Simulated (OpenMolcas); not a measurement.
# Au⁶⁺ among point charges: CASSCF and CASPT2 levels and susceptibility, part 2 of 2

Aim: the splitting of the states of Au⁶⁺ in the field of 2 point charges, its lowest levels with spin-orbit coupling and its magnetic susceptibility.

OpenMolcas 26.06; ANO-RCC-VDZP, DKH2, active space 5 electrons in 5 orbitals (5d), orbitals: per spin and parity. Surroundings: 2 point charges of -2 e arranged as a linear pair (D∞h), 1.72 Å from the ion.

**7. CASPT2: IPEA 0.25, imaginary shift 0.1 (closed shells correlated: 5s 5p)**

The input, a.inp:

```
>>> COPY JOB001 $Project.JobIph
&CASPT2
Multistate=1 1
Frozen=14 16
IPEA=0.25
Imaginary=0.1
MaxIter=60
WThr=0.0 0.3 0.05
PrWF=0.5
NoMix
>>> COPY JOB002 $Project.JobIph
&CASPT2
Multistate=24 1 2 3 4 5 6 7 8 9 10 11 12 13 14 15 16 17 18 19 20 21 22
23 24
NoMult
Frozen=14 16
IPEA=0.25
Imaginary=0.1
MaxIter=60
WThr=0.0 0.3 0.05
PrWF=0.5
NoMix
>>> COPY JOB003 $Project.JobIph
&CASPT2
Multistate=75 1 2 3 4 5 6 7 8 9 10 11 12 13 14 15 16 17 18 19 20 21 22
23 24 25 26 27 28 29 30 31 32 33 34 35 36 37 38 39 40 41 42 43 44 45 46
47 48 49 50 51 52 53 54 55 56 57 58 59 60 61 62 63 64 65 66 67 68 69 70
71 72 73 74 75
NoMult
Frozen=14 16
IPEA=0.25
Imaginary=0.1
MaxIter=60
WThr=0.0 0.3 0.05
PrWF=0.5
NoMix
```

Started as:

```
> OMP_NUM_THREADS=1 MOLCAS_MEM=1689 MOLCAS_PROJECT=a pymolcas a.inp > a.log
```

Output:

```text
Orbital specifications:
      -----------------------

      Symmetry species                           1   2
                                                ag  au
      Frozen orbitals                           14  16
      Inactive orbitals                          1   3
      Active orbitals                            5   0
      Secondary orbitals                         7  13
      Deleted orbitals                           0   0
      Number of basis functions                 27  32
Type of calculation                        SS-CASPT2
      Fock operator                              state-specific
      IPEA shift                                 0.25
      Real shift                                 0.00
      Imaginary shift                            0.10
      The input orbitals will be transformed to quasi-canonical
Reference energy:      -18992.3488598856
      E2 (Non-variational):      -0.1474824604
      Shift correction:          -0.0000518920
      E2 (Variational):          -0.1475343524
      Total energy:          -18992.4963942380
      Residual norm:              0.0000000345
      Reference weight:           0.97377
      Contributions to the CASPT2 correlation energy
      Active & Virtual Only:         -0.0318256890
      One Inactive Excited:          -0.0781881844
      Two Inactive Excited:          -0.0374685870
::    CASPT2 Root  1     Total energy: -18992.49639424
Orbital specifications:
      -----------------------

      Symmetry species                           1   2
                                                ag  au
      Frozen orbitals                           14  16
      Inactive orbitals                          1   3
      Active orbitals                            5   0
      Secondary orbitals                         7  13
      Deleted orbitals                           0   0
      Number of basis functions                 27  32
Type of calculation                        SS-CASPT2
      Fock operator                              state-specific
      IPEA shift                                 0.25
      Real shift                                 0.00
      Imaginary shift                            0.10
      The input orbitals will be transformed to quasi-canonical
Reference energy:      -18992.2790230170
      E2 (Non-variational):      -0.1555435645
      Shift correction:          -0.0000552668
      E2 (Variational):          -0.1555988313
      Total energy:          -18992.4346218483
      Residual norm:              0.0000002700
      Reference weight:           0.97249
      Contributions to the CASPT2 correlation energy
      Active & Virtual Only:         -0.0363980336
      One Inactive Excited:          -0.0786161721
      Two Inactive Excited:          -0.0405293589
Reference energy:      -18992.2790230170
      E2 (Non-variational):      -0.1555433658
      Shift correction:          -0.0000552743
      E2 (Variational):          -0.1555986401
      Total energy:          -18992.4346216571
      Residual norm:              0.0000002700
      Reference weight:           0.97249
      Contributions to the CASPT2 correlation energy
      Active & Virtual Only:         -0.0363986492
      One Inactive Excited:          -0.0786153651
      Two Inactive Excited:          -0.0405293516
::    CASPT2 Root  1     Total energy: -18992.43462185
::    CASPT2 Root  2     Total energy: -18992.43462166
::    CASPT2 Root  3     Total energy: -18992.40102248
::    CASPT2 Root  4     Total energy: -18992.40102248
::    CASPT2 Root  5     Total energy: -18992.39965557
::    CASPT2 Root  6     Total energy: -18992.39965557
::    CASPT2 Root  7     Total energy: -18992.38242676
::    CASPT2 Root  8     Total energy: -18992.38242676
::    CASPT2 Root  9     Total energy: -18992.35905667
::    CASPT2 Root 10     Total energy: -18992.35769909
::    CASPT2 Root 11     Total energy: -18992.35769880
::    CASPT2 Root 12     Total energy: -18992.34679189
::    CASPT2 Root 13     Total energy: -18992.34679096
::    CASPT2 Root 14     Total energy: -18992.34019113
::    CASPT2 Root 15     Total energy: -18992.32715238
::    CASPT2 Root 16     Total energy: -18992.28288509
::    CASPT2 Root 17     Total energy: -18992.28288509
::    CASPT2 Root 18     Total energy: -18992.27089833
::    CASPT2 Root 19     Total energy: -18992.22797440
::    CASPT2 Root 20     Total energy: -18992.22797440
::    CASPT2 Root 21     Total energy: -18992.22542969
::    CASPT2 Root 22     Total energy: -18992.22542969
::    CASPT2 Root 23     Total energy: -18992.17884819
::    CASPT2 Root 24     Total energy: -18992.17884895
Orbital specifications:
      -----------------------

      Symmetry species                           1   2
                                                ag  au
      Frozen orbitals                           14  16
      Inactive orbitals                          1   3
      Active orbitals                            5   0
      Secondary orbitals                         7  13
      Deleted orbitals                           0   0
      Number of basis functions                 27  32
Type of calculation                        SS-CASPT2
      Fock operator                              state-specific
      IPEA shift                                 0.25
      Real shift                                 0.00
      Imaginary shift                            0.10
      The input orbitals will be transformed to quasi-canonical
Reference energy:      -18992.2041552213
      E2 (Non-variational):      -0.1619973000
      Shift correction:          -0.0000597649
      E2 (Variational):          -0.1620570649
      Total energy:          -18992.3662122861
      Residual norm:              0.0000001876
      Reference weight:           0.97104
      Contributions to the CASPT2 correlation energy
      Active & Virtual Only:         -0.0388041448
      One Inactive Excited:          -0.0813099076
      Two Inactive Excited:          -0.0418832475
Reference energy:      -18992.2041552212
      E2 (Non-variational):      -0.1619972943
      Shift correction:          -0.0000597648
      E2 (Variational):          -0.1620570591
      Total energy:          -18992.3662122803
      Residual norm:              0.0000001876
      Reference weight:           0.97104
      Contributions to the CASPT2 correlation energy
      Active & Virtual Only:         -0.0388041407
      One Inactive Excited:          -0.0813099060
      Two Inactive Excited:          -0.0418832475
::    CASPT2 Root  1     Total energy: -18992.36621229
::    CASPT2 Root  2     Total energy: -18992.36621228
::    CASPT2 Root  3     Total energy: -18992.35946865
::    CASPT2 Root  4     Total energy: -18992.35947190
::    CASPT2 Root  5     Total energy: -18992.35184036
::    CASPT2 Root  6     Total energy: -18992.35184058
::    CASPT2 Root  7     Total energy: -18992.34664859
::    CASPT2 Root  8     Total energy: -18992.34893755
::    CASPT2 Root  9     Total energy: -18992.33237149
::    CASPT2 Root 10     Total energy: -18992.33240580
::    CASPT2 Root 11     Total energy: -18992.33162490
::    CASPT2 Root 12     Total energy: -18992.33162433
::    CASPT2 Root 13     Total energy: -18992.34183696
::    CASPT2 Root 14     Total energy: -18992.32179325
::    CASPT2 Root 15     Total energy: -18992.32179326
::    CASPT2 Root 16     Total energy: -18992.32207988
::    CASPT2 Root 17     Total energy: -18992.32207988
::    CASPT2 Root 18     Total energy: -18992.31308240
::    CASPT2 Root 19     Total energy: -18992.31308240
::    CASPT2 Root 20     Total energy: -18992.31361361
::    CASPT2 Root 21     Total energy: -18992.31361361
::    CASPT2 Root 22     Total energy: -18992.30618286
::    CASPT2 Root 23     Total energy: -18992.30618288
::    CASPT2 Root 24     Total energy: -18992.29494827
::    CASPT2 Root 25     Total energy: -18992.29494827
::    CASPT2 Root 26     Total energy: -18992.28754279
::    CASPT2 Root 27     Total energy: -18992.28754588
::    CASPT2 Root 28     Total energy: -18992.29026989
::    CASPT2 Root 29     Total energy: -18992.29026989
::    CASPT2 Root 30     Total energy: -18992.28463127
```

This run: 6.9 s of run time, 1 thread of Arm Neoverse V2, shared host.

SS-CASPT2: lowest energy less the reference's lowest, -0.1475 hartree; reference weights 0.965 to 0.974.

States without spin-orbit coupling:

```tsv
state	degeneracy	E (cm-1)	free-ion L (%)
6Sigma	1	0	S (100)
4Delta	2	13557	G (39)
4Phi	2	20932	G (77)
4Pi	2	21232	D (48)
4Pi	2	25013	G (75)
2Pi	2	28572	I (26)
2Gamma	2	30051	G (46)
4Sigma	1	30142	G (100)
4Gamma	2	30440	G (100)
2Delta	2	31726	G (27)
2Sigma	1	32363	F (72)
4Delta	2	32834	D (50)
2Sigma	1	32865	I (64)
2Sigma	1	33921	D (55)
4Sigma	1	34283	P (100)
2Delta	2	35995	I (69)
2Phi	2	36163	I (46)
4Sigma	1	37144	D (100)
2Pi	2	38258	I (46)
2H	2	38320	I (72)
2Pi	2	40116	D (50)
2Phi	2	40232	F (60)
2Phi	2	41747	G (34)
2I	2	44212	I (100)
```

With spin-orbit coupling:

```tsv
E (cm-1)	Degeneracy	2S+1	g
0	2	6	0.00 0.00 8.40
3250	2	6	0.00 0.00 5.52
4330	2	6	1.89 5.69 5.69
11770	2	4	0.00 0.00 7.05
14080	2	4	0.00 0.00 9.64
16790	2	4	0.00 0.00 2.58
20820	2	4	0.34 1.34 1.34
21360	2	4	0.00 0.00 11.11
21920	2	4	0.00 0.00 3.95
24360	2	4	0.00 0.00 7.44
25260	2	4	0.00 0.00 8.16
25320	2	2	1.17 1.17 1.58
25940	2	4	0.00 0.00 4.68
27420	2	4	0.00 0.00 3.56
27420	2	4	0.68 1.77 1.77
28460	2	4	0.00 0.00 1.73
30820	2	4	1.24 2.10 2.10
31730	2	4	0.00 0.00 6.60
32640	2	4	0.34 0.34 0.97
33270	2	4	0.00 0.00 12.92
34120	2	4	0.00 0.00 4.32
35130	2	4	0.00 0.00 4.65
36000	2	4	1.52 3.66 3.66
36460	2	4	0.00 0.00 3.47
```

Powder χT (cm³ K/mol): 2.21 at 2 K, 2.21 at 5 K, 2.21 at 10 K, 2.22 at 20 K, 2.23 at 50 K, 2.25 at 100 K, 2.27 at 150 K, 2.29 at 200 K, 2.31 at 250 K, 2.33 at 300 K.

**8. The methods side by side**

A. CASSCF
B. SS-CASPT2, IPEA 0.25, imaginary shift 0.1 (closed shells correlated: 5s 5p)

```tsv
method	ground state	first gap with spin-orbit (cm-1)	χT at 300 K
A	6Sigma	2646.9	2.52
B	6Sigma	3248.6	2.33
```

**9. Summary of results**

This closing draws on all 2 parts.

| quantity | value |
| --- | --- |
| method | SS-CASPT2, IPEA 0.25, imaginary shift 0.1 (closed shells correlated: 5s 5p) |
| spin-free ground state | 6Sigma, 1-fold in its orbital part |
| lowest level | 2-fold, g = 0.00, 0.00, 8.40 |
| next level | 3248.6 cm⁻¹ |
| χT at 300 K | 2.33 cm³ K/mol |
| effective moment at 300 K | 4.32 μB |

Cost by method:

```tsv
method	time of its own steps	time with the reference
A. CASSCF	22 s	22 s
B. SS-CASPT2, IPEA 0.25, imaginary shift 0.1, +5s 5p	6.9 s	29 s
```

Times are of one thread on a shared host.

**Reading.** The spin-free ground state (6Sigma) comes to 100 % from free-ion S terms and keeps the highest spin of the shell. χT at 300 K is 2.33, against 4.39 cm³ K/mol for the spin alone, so spin-orbit coupling lowers it. An active space of the d shell alone favours high spin; real ions in strong fields can be low spin. The field of point charges can differ much from that of real complexes. With metal d orbitals alone active, the gaps between spin states are rough; where two lie within a few thousand cm-1, their order is open. This is an electrostatic model: the charges have no orbitals.
